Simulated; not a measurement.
# AsH− (doublet): from Hartree-Fock to the top rungs at distance As1–H2 = 4.263 Å, aug-cc-pVDZ

Aim: climb from Hartree-Fock through coupled cluster and multireference methods for AsH− (doublet) at one geometry and basis, and see what each rung misses.

Program: an electronic-structure code, Gaussian basis. Level of theory: aug-cc-pVDZ, core rule «outside noble gas», up to 14 orbitals frozen. These are calculated values, not measurements.

To be run: UHF; CCSD(T) on ROHF; CCSD(T) on UHF; BCCD(T) on ROHF; CISD as a restricted active space (open shells left free, so some higher excitations enter); CCSDT(Q) on ROHF; CCSDT(Q) on UHF; CCSDTQ on ROHF; CCSDTQ on UHF; CASSCF and MRCISD+Q, 3 electrons in 3 orbitals; CASSCF and NEVPT2, 3 electrons in 3 orbitals; CASSCF and MRCISD+Q, 7 electrons in 5 orbitals; CASSCF and NEVPT2, 7 electrons in 5 orbitals; Full CI.

1 further run of the same task is left out (for a known fault of the program). Runs told in other sessions of the task aren't counted.

## Step 1: What is computed

The geometry derives from a PBE0/def2-TZVPD stationary point (not a proven minimum). One bond is set to the value named and the two fragments are kept rigid. No spin-orbit coupling is included. The filled d shell of As may be among the frozen orbitals whatever the setting's name suggests.

2 atoms, charge -1, spin multiplicity 2.

Atoms are counted from 1 here; the program's logs count them from 0.

No contacts short enough for the rule that draws bonds.

In the tables R marks a restricted open-shell determinant and U an unrestricted one; 'pair' is the active space of 3 electrons in 3 orbitals; 'valence' is the active space of 7 electrons in 5 orbitals; energies count from the table's Hartree-Fock row.

## Step 2: UHF

in.yaml reads:

```yaml
crystal:
  periodic: [false, false, false]
  atoms:
    - {symbol: As, position_ang: [0.000000, 0.000000, 0.000000]}
    - {symbol: H, position_ang: [0.000000, 0.000000, 4.263000]}
basis:
  gaussian: {orbitals: aug-cc-pVDZ}
total_charge: -1
magnetization: {spin_polarized: true, initial_magnetization: 1}
hamiltonian: {xc: hf}
output: {orbitals: {seedname: orbitals}}
```

Started as:

```console
$ dft run in.yaml --threads 1 --pin off --events-out ev --progress --plain --max-ram 4096MiB --backend cpu
```

Standard output:

```text
Functional definition: HF
  name "HF"
  cite "Fock, Z. Phys. 61, 126 (1930) doi:10.1007/BF01340294"
  parent pbe
  exchange = exact_x
  correlation = 0
509 factors; integrals over basis functions are off by at most 6.9e-4 eV
mean field evaluation 1: about -60803.3457 eV, gradient 1.4e1 eV
mean field evaluation 2: about -60803.3457 eV, gradient 1.4e1 eV
mean field evaluation 4: about -60806.0120 eV, gradient 2.9e0 eV
mean field evaluation 8: about -60806.2032 eV, gradient 3.9e-1 eV
mean field evaluation 16: about -60808.1328 eV, gradient 8.1e-5 eV
mean field evaluation 32: about -60808.1328 eV, gradient 5.9e-7 eV
mean field evaluation 64: about -60808.0182 eV, gradient 1.0e0 eV
mean field evaluation 96: about -60807.7273 eV, gradient 1.5e-1 eV
mean field evaluation 128: about -60807.7289 eV, gradient 9.1e-2 eV
mean field evaluation 160: about -60806.4460 eV, gradient 8.0e-1 eV
mean field evaluation 192: about -60808.1148 eV, gradient 1.0e-6 eV
mean field evaluation 224: about -60806.2075 eV, gradient 6.3e-4 eV
mean field evaluation 256: about -60807.2853 eV, gradient 4.1e-1 eV
mean field evaluation 288: about -60798.6150 eV, gradient 1.2e1 eV
mean field -60808.13283629 eV, -2234.6576645008 hartree, gradient 5.4e-6 eV, S^2 1.766348; 8 other end points of the search recorded, 0 dependent functions left out
reference -60808.13283629 eV, -2234.6576645008 hartree; 18, 17 occupied and 27, 28 virtual orbitals, 509 factors
Total energy: -60808.13283629 eV, -2234.6576645008 hartree
```

It took 3.2 s on 1 thread of AMD EPYC 7R13, shared host; peak memory 0.33 GiB.

From the report: ⟨S²⟩ of the determinant 1.766 (pure doublet: 0.75). The determinant of HF (⟨S²⟩ 1.77) is far from a pure spin state, so its energy mixes those of several spin states; that is harmless only where they are near-degenerate.

## Step 3: CCSD(T) on ROHF

in.yaml: that of step 2 with these lines changed.

```diff
@@ -8,4 +8,3 @@
 total_charge: -1
-magnetization: {spin_polarized: true, initial_magnetization: 1}
-hamiltonian: {xc: hf}
-output: {orbitals: {seedname: orbitals}}
+magnetization: {spin_polarized: false, initial_magnetization: 1}
+correlation: {method: ccsd_t, electrons: outside_noble_gas}
```

Launched as before.

Standard output (excerpt; [...] marks lines left out):

```text
Functional definition: HF
  name "HF"
  cite "Fock, Z. Phys. 61, 126 (1930) doi:10.1007/BF01340294"
  parent pbe
[...]
509 factors; integrals over basis functions are off by at most 6.9e-4 eV
[...]
mean field -60806.46762203 eV, -2234.5964690054 hartree, gradient 1.6e-6 eV, S^2 0.750000; 16 other end points of the search recorded, 0 dependent functions left out
[...]
determinant -60806.46762203 eV, -2234.5964690054 hartree, with singles and doubles -60809.63733509 eV, -2234.7129538118 hartree
determinant -60806.46564744 eV, -2234.5963964407 hartree, with singles and doubles -60809.59420840 eV, -2234.7113689353 hartree
determinant -60806.11534986 eV, -2234.5835232420 hartree, with singles and doubles -60810.05871372 eV, -2234.7284391911 hartree
determinant -60805.76380958 eV, -2234.5706043749 hartree, with singles and doubles -60809.42585039 eV, -2234.7051818926 hartree
[...]
determinant -60806.46564744 eV, -2234.5963964407 hartree, with singles and doubles -60809.59806155 eV, -2234.7115105360 hartree
determinant -60806.11534986 eV, -2234.5835232420 hartree, with singles and doubles -60810.65381063 eV, -2234.7503085991 hartree
unrestricted determinant -60808.13283629 eV, -2234.6576645008 hartree, S^2 1.7663
14 core orbitals not correlated: weight in the atoms' cores, before any rotation towards them, 1.000 or more for the frozen orbitals, at most 0.000 for the correlated occupied ones
reference -60806.11534986 eV, -2234.5835232419 hartree; 4, 3 occupied and 27, 28 virtual orbitals, 509 factors
second order -2.65777875 eV of doubles, -0.06057351 eV of singles
cycle   1  -4.53845860 eV  change    2.2e-6 eV  update   6.1e-6
cycle   2  -4.53846177 eV  change   -3.2e-6 eV  update   5.0e-6
perturbative correction -0.27113886 eV, -0.0099641693 hartree
WARN: the results are in doubt because among natural orbitals full CI differs from the method by +0.119 eV
Total energy: -60810.92495049 eV, -2234.7602728051 hartree
In doubt: among natural orbitals full CI differs from the method by +0.119 eV
```

Run time: 13 s. Hardware: 1 thread of AMD EPYC 7R13, shared host; peak memory 0.33 GiB.

From the report: correlation -4.8096 eV; T1 0.496; largest double amplitude 0.21. The program marks this result as in doubt; its last lines say why.

## Step 4: CCSD(T) on UHF

in.yaml: that of step 3 with these lines changed.

```diff
@@ -8,3 +8,3 @@
 total_charge: -1
-magnetization: {spin_polarized: false, initial_magnetization: 1}
+magnetization: {spin_polarized: true, initial_magnetization: 1}
 correlation: {method: ccsd_t, electrons: outside_noble_gas}
```

The command is unchanged.

Standard output (excerpt; [...] marks lines left out):

```text
Functional definition: HF
  name "HF"
  cite "Fock, Z. Phys. 61, 126 (1930) doi:10.1007/BF01340294"
  parent pbe
[...]
509 factors; integrals over basis functions are off by at most 6.9e-4 eV
[...]
mean field -60808.13283629 eV, -2234.6576645008 hartree, gradient 1.8e-6 eV, S^2 1.766348; 22 other end points of the search recorded, 0 dependent functions left out
determinant -60808.13283629 eV, -2234.6576645008 hartree, with singles and doubles -60810.75226104 eV, -2234.7539265850 hartree
determinant -60808.11478374 eV, -2234.6570010820 hartree, with singles and doubles -60810.75179064 eV, -2234.7539092979 hartree
determinant -60807.72932152 eV, -2234.6428356065 hartree, with singles and doubles -60810.42530643 eV, -2234.7419112247 hartree
determinant -60807.72904324 eV, -2234.6428253798 hartree, with singles and doubles -60810.37498343 eV, -2234.7400618886 hartree
[...]
determinant -60808.11478374 eV, -2234.6570010820 hartree, with singles and doubles -60810.76286496 eV, -2234.7543162718 hartree
determinant -60807.72932152 eV, -2234.6428356065 hartree, with singles and doubles -60810.46810637 eV, -2234.7434840933 hartree
determinant -60807.72904324 eV, -2234.6428253798 hartree, with singles and doubles -60810.39044895 eV, -2234.7406302358 hartree
determinant -60807.70691702 eV, -2234.6420122565 hartree, with singles and doubles -60810.34906977 eV, -2234.7391095791 hartree
14 core orbitals not correlated: weight in the atoms' cores, before any rotation towards them, 1.000 or more for the frozen orbitals, at most 0.000 for the correlated occupied ones
reference -60808.11478374 eV, -2234.6570010820 hartree; 4, 3 occupied and 27, 28 virtual orbitals, 509 factors
second order -2.14488654 eV of doubles, -0.00000000 eV of singles
cycle   1  -2.64808135 eV  change   -1.3e-7 eV  update   3.6e-6
perturbative correction -0.09521093 eV, -0.0034989371 hartree
Total energy: -60810.85807602 eV, -2234.7578152135 hartree
```

It took 19 s on 1 thread of AMD EPYC 7R13, shared host; peak memory 0.33 GiB.

From the report: ⟨S²⟩ of the determinant 1.766 (pure doublet: 0.75); correlation -2.7433 eV; T1 0.041; largest double amplitude 0.04. The determinant of CCSD(T) (⟨S²⟩ 1.77) is far from a pure spin state, so its energy mixes those of several spin states; high orders of coupled cluster remove much of that, low ones don't.

## Step 5: BCCD(T) on ROHF

in.yaml: that of step 4 with these lines changed.

```diff
@@ -8,3 +8,3 @@
 total_charge: -1
-magnetization: {spin_polarized: true, initial_magnetization: 1}
-correlation: {method: ccsd_t, electrons: outside_noble_gas}
+magnetization: {spin_polarized: false, initial_magnetization: 1}
+correlation: {method: bccd_t, electrons: outside_noble_gas}
```

Launched as before.

Standard output (excerpt; [...] marks lines left out):

```text
Functional definition: HF
  name "HF"
  cite "Fock, Z. Phys. 61, 126 (1930) doi:10.1007/BF01340294"
  parent pbe
[...]
509 factors; integrals over basis functions are off by at most 6.9e-4 eV
[...]
mean field -60806.46762203 eV, -2234.5964690054 hartree, gradient 1.6e-6 eV, S^2 0.750000; 16 other end points of the search recorded, 0 dependent functions left out
[...]
determinant -60806.46762203 eV, -2234.5964690054 hartree, with singles and doubles -60809.63733509 eV, -2234.7129538118 hartree
determinant -60806.46564744 eV, -2234.5963964407 hartree, with singles and doubles -60809.59420840 eV, -2234.7113689353 hartree
determinant -60806.11534986 eV, -2234.5835232420 hartree, with singles and doubles -60810.05871372 eV, -2234.7284391911 hartree
determinant -60805.76380958 eV, -2234.5706043749 hartree, with singles and doubles -60809.42585039 eV, -2234.7051818926 hartree
[...]
determinant -60806.46762203 eV, -2234.5964690054 hartree, with singles and doubles -60809.64836567 eV, -2234.7133591784 hartree
determinant -60806.46564744 eV, -2234.5963964407 hartree, with singles and doubles -60809.59806155 eV, -2234.7115105360 hartree
determinant -60806.11534986 eV, -2234.5835232420 hartree, with singles and doubles -60810.65381063 eV, -2234.7503085991 hartree
unrestricted determinant -60808.13283629 eV, -2234.6576645008 hartree, S^2 1.7663
14 core orbitals not correlated: weight in the atoms' cores, before any rotation towards them, 1.000 or more for the frozen orbitals, at most 0.000 for the correlated occupied ones
reference -60806.11534986 eV, -2234.5835232419 hartree; 4, 3 occupied and 27, 28 virtual orbitals, 509 factors
second order -2.65777875 eV of doubles, -0.06057351 eV of singles
cycle   1  -3.20041401 eV  change     1.3e0 eV  update   5.9e-1
[...]
cycle  34  -4.62805014 eV  change   -1.7e-6 eV  update   5.4e-6
perturbative correction -0.08127755 eV, -0.0029868947 hartree
Total energy: -60810.82467754 eV, -2234.7565878422 hartree
```

Wall time 13 s (1 thread of AMD EPYC 7R13, shared host); peak memory 0.33 GiB.

From the report: correlation -4.7093 eV; largest double amplitude 0.06.

## Step 6: CISD as a restricted active space (open shells left free, so some higher excitations enter)

in.yaml: that of step 5 with these lines changed.

```diff
@@ -9,2 +9,2 @@
 magnetization: {spin_polarized: false, initial_magnetization: 1}
-correlation: {method: bccd_t, electrons: outside_noble_gas}
+correlation: {active_space: {ras: {orbitals: [3, 1, 27], electrons: 7, max_holes: 2, max_particles: 2}, fixed_orbitals: true}}
```

Launched as before.

Standard output (excerpt; [...] marks lines left out):

```text
Functional definition: HF
  name "HF"
  cite "Fock, Z. Phys. 61, 126 (1930) doi:10.1007/BF01340294"
  parent pbe
[...]
509 factors; integrals over basis functions are off by at most 6.9e-4 eV
[...]
mean field -60806.46762203 eV, -2234.5964690054 hartree, gradient 1.6e-6 eV, S^2 0.750000; 16 other end points of the search recorded, 0 dependent functions left out
reference -60806.46762203 eV, -2234.5964690054 hartree; 18, 17 occupied and 27, 28 virtual orbitals, 509 factors
state -60809.43054038 eV, -2234.7053542467 hartree
Total energy: -60809.43054038 eV, -2234.7053542467 hartree
```

It took 4.9 s on 1 thread of AMD EPYC 7R13, shared host; peak memory 0.33 GiB.

From the report: 4,982 determinants.

## Step 7: CCSDT(Q) on ROHF

in.yaml: that of step 6 with these lines changed.

```diff
@@ -9,2 +9,2 @@
 magnetization: {spin_polarized: false, initial_magnetization: 1}
-correlation: {active_space: {ras: {orbitals: [3, 1, 27], electrons: 7, max_holes: 2, max_particles: 2}, fixed_orbitals: true}}
+correlation: {method: ccsdt_q, electrons: outside_noble_gas}
```

Launched as before.

Standard output (excerpt; [...] marks lines left out):

```text
Functional definition: HF
  name "HF"
  cite "Fock, Z. Phys. 61, 126 (1930) doi:10.1007/BF01340294"
  parent pbe
[...]
754 factors; integrals over basis functions are off by at most 2.6e-7 eV
[...]
mean field -60806.46762355 eV, -2234.5964690614 hartree, gradient 2.5e-6 eV, S^2 0.750000; 16 other end points of the search recorded, 0 dependent functions left out
[...]
determinant -60806.46762355 eV, -2234.5964690614 hartree, with singles and doubles -60809.63733426 eV, -2234.7129537816 hartree
determinant -60806.46564912 eV, -2234.5963965024 hartree, with singles and doubles -60809.59419966 eV, -2234.7113686142 hartree
determinant -60806.11535247 eV, -2234.5835233379 hartree, with singles and doubles -60810.05871394 eV, -2234.7284391990 hartree
determinant -60805.76381268 eV, -2234.5706044889 hartree, with singles and doubles -60809.42578388 eV, -2234.7051794485 hartree
[...]
determinant -60806.11535247 eV, -2234.5835233379 hartree, with singles and doubles -60810.65381510 eV, -2234.7503087634 hartree
unrestricted determinant -60808.13283741 eV, -2234.6576645419 hartree, S^2 1.7663
14 core orbitals not correlated: weight in the atoms' cores, before any rotation towards them, 1.000 or more for the frozen orbitals, at most 0.000 for the correlated occupied ones
reference -60806.11535247 eV, -2234.5835233379 hartree; 4, 3 occupied and 27, 28 virtual orbitals, 754 factors
second order -2.65778307 eV of doubles, -0.06057351 eV of singles
cycle   1  -3.25871184 eV  change   -5.4e-1 eV  update   1.8e-1
[...]
perturbative correction -0.72291658 eV, -0.0265666944 hartree
the amplitudes ended above the screening CCSD energy; trying again from the screening CCSD amplitudes
[...]
cycle  44  -4.71777597 eV  change   -9.6e-8 eV  update   5.3e-7
perturbative correction -0.10356272 eV, -0.0038058598 hartree
another start ended 1.086 eV higher
WARN: these amplitudes may be one of several solutions (largest doubles amplitude 0.67, level shift 0.00 eV)
Total energy: -60810.93669116 eV, -2234.7607042667 hartree
```

Wall time 56 s (1 thread of AMD EPYC 7R13, shared host); peak memory 0.33 GiB.

From the report: correlation -4.8213 eV; T1 0.425; largest double amplitude 0.67. The report flags that the cluster equations may have other roots.

## Step 8: CCSDT(Q) on UHF

in.yaml: that of step 7 with these lines changed.

```diff
@@ -8,3 +8,3 @@
 total_charge: -1
-magnetization: {spin_polarized: false, initial_magnetization: 1}
+magnetization: {spin_polarized: true, initial_magnetization: 1}
 correlation: {method: ccsdt_q, electrons: outside_noble_gas}
```

The command is unchanged.

Standard output (excerpt; [...] marks lines left out):

```text
Functional definition: HF
  name "HF"
  cite "Fock, Z. Phys. 61, 126 (1930) doi:10.1007/BF01340294"
  parent pbe
[...]
754 factors; integrals over basis functions are off by at most 2.6e-7 eV
[...]
mean field -60808.13283741 eV, -2234.6576645419 hartree, gradient 2.3e-6 eV, S^2 1.766347; 20 other end points of the search recorded, 0 dependent functions left out
determinant -60808.13283741 eV, -2234.6576645419 hartree, with singles and doubles -60810.75226182 eV, -2234.7539266137 hartree
determinant -60808.11478488 eV, -2234.6570011239 hartree, with singles and doubles -60810.75179077 eV, -2234.7539093027 hartree
determinant -60807.72932362 eV, -2234.6428356837 hartree, with singles and doubles -60810.42530507 eV, -2234.7419111747 hartree
determinant -60807.72904523 eV, -2234.6428254532 hartree, with singles and doubles -60810.37497895 eV, -2234.7400617237 hartree
[...]
determinant -60807.72904523 eV, -2234.6428254532 hartree, with singles and doubles -60810.39045100 eV, -2234.7406303110 hartree
determinant -60807.70691952 eV, -2234.6420123484 hartree, with singles and doubles -60810.34907189 eV, -2234.7391096569 hartree
14 core orbitals not correlated: weight in the atoms' cores, before any rotation towards them, 1.000 or more for the frozen orbitals, at most 0.000 for the correlated occupied ones
reference -60808.11478488 eV, -2234.6570011239 hartree; 4, 3 occupied and 27, 28 virtual orbitals, 754 factors
second order -2.14488724 eV of doubles, -0.00000000 eV of singles
cycle   1  -2.49957284 eV  change   -3.5e-1 eV  update   6.1e-2
[...]
cycle  18  -3.00108699 eV  change    2.8e-8 eV  update   6.2e-8
perturbative correction -0.33742035 eV, -0.0123999691 hartree
WARN: the results are in doubt because among natural orbitals the method converges to other amplitudes
Total energy: -60811.45329222 eV, -2234.7796890057 hartree
In doubt: among natural orbitals the method converges to other amplitudes
```

Wall time 41 s (1 thread of AMD EPYC 7R13, shared host); peak memory 0.33 GiB.

From the report: ⟨S²⟩ of the determinant 1.766 (pure doublet: 0.75); correlation -3.3385 eV; T1 0.220; largest double amplitude 0.56. The determinant of CCSDT(Q) (⟨S²⟩ 1.77) is far from a pure spin state, so its energy mixes those of several spin states; high orders of coupled cluster remove much of that, low ones don't. Mind the lines of doubt at the end of the log.

## Step 9: CCSDTQ on ROHF

in.yaml: that of step 8 with these lines changed.

```diff
@@ -8,3 +8,3 @@
 total_charge: -1
-magnetization: {spin_polarized: true, initial_magnetization: 1}
-correlation: {method: ccsdt_q, electrons: outside_noble_gas}
+magnetization: {spin_polarized: false, initial_magnetization: 1}
+correlation: {method: ccsdtq, electrons: outside_noble_gas}
```

Started as:

```console
$ dft run in.yaml --threads 2 --pin off --events-out ev --progress --plain --max-ram 24576MiB --backend cuda --devices 0, --max-vram 18GiB
```

Standard output (excerpt; [...] marks lines left out):

```text
Functional definition: HF
  name "HF"
  cite "Fock, Z. Phys. 61, 126 (1930) doi:10.1007/BF01340294"
  parent pbe
[...]
754 factors; integrals over basis functions are off by at most 2.6e-7 eV
[...]
mean field -60806.46762355 eV, -2234.5964690614 hartree, gradient 2.5e-6 eV, S^2 0.750000; 16 other end points of the search recorded, 0 dependent functions left out
[...]
determinant -60806.46762355 eV, -2234.5964690614 hartree, with singles and doubles -60809.63733114 eV, -2234.7129536667 hartree
determinant -60806.46564912 eV, -2234.5963965024 hartree, with singles and doubles -60809.59419730 eV, -2234.7113685274 hartree
determinant -60806.11535247 eV, -2234.5835233379 hartree, with singles and doubles -60810.05871357 eV, -2234.7284391853 hartree
determinant -60805.76381268 eV, -2234.5706044889 hartree, with singles and doubles -60809.42578516 eV, -2234.7051794953 hartree
[...]
determinant -60806.46564912 eV, -2234.5963965024 hartree, with singles and doubles -60809.59806227 eV, -2234.7115105624 hartree
determinant -60806.11535247 eV, -2234.5835233379 hartree, with singles and doubles -60810.65381384 eV, -2234.7503087171 hartree
unrestricted determinant -60808.13283741 eV, -2234.6576645419 hartree, S^2 1.7663
14 core orbitals not correlated: weight in the atoms' cores, before any rotation towards them, 1.000 or more for the frozen orbitals, at most 0.000 for the correlated occupied ones
reference -60806.11535247 eV, -2234.5835233379 hartree; 4, 3 occupied and 27, 28 virtual orbitals, 754 factors
second order -2.65778307 eV of doubles, -0.06057351 eV of singles
cycle   1  -3.25871316 eV  change   -5.4e-1 eV  update   1.8e-1
[...]
the amplitudes didn't converge, or were refused; trying again from the screening CCSD amplitudes
[...]
cycle  51  -4.75250493 eV  change   -2.7e-8 eV  update   1.4e-7
WARN: these amplitudes may be one of several solutions (largest doubles amplitude 1.05, level shift 0.00 eV)
Total energy: -60810.86785740 eV, -2234.7581746729 hartree
```

Wall time 2.5 min (1 × H100 (card shared with other runs) with 2 threads of AMD EPYC 7R13, shared host); peak host memory 0.89 GiB.

From the report: correlation -4.7525 eV; T1 0.355; largest double amplitude 1.05. The report flags that the cluster equations may have other roots.

[end of part 1 of 2]
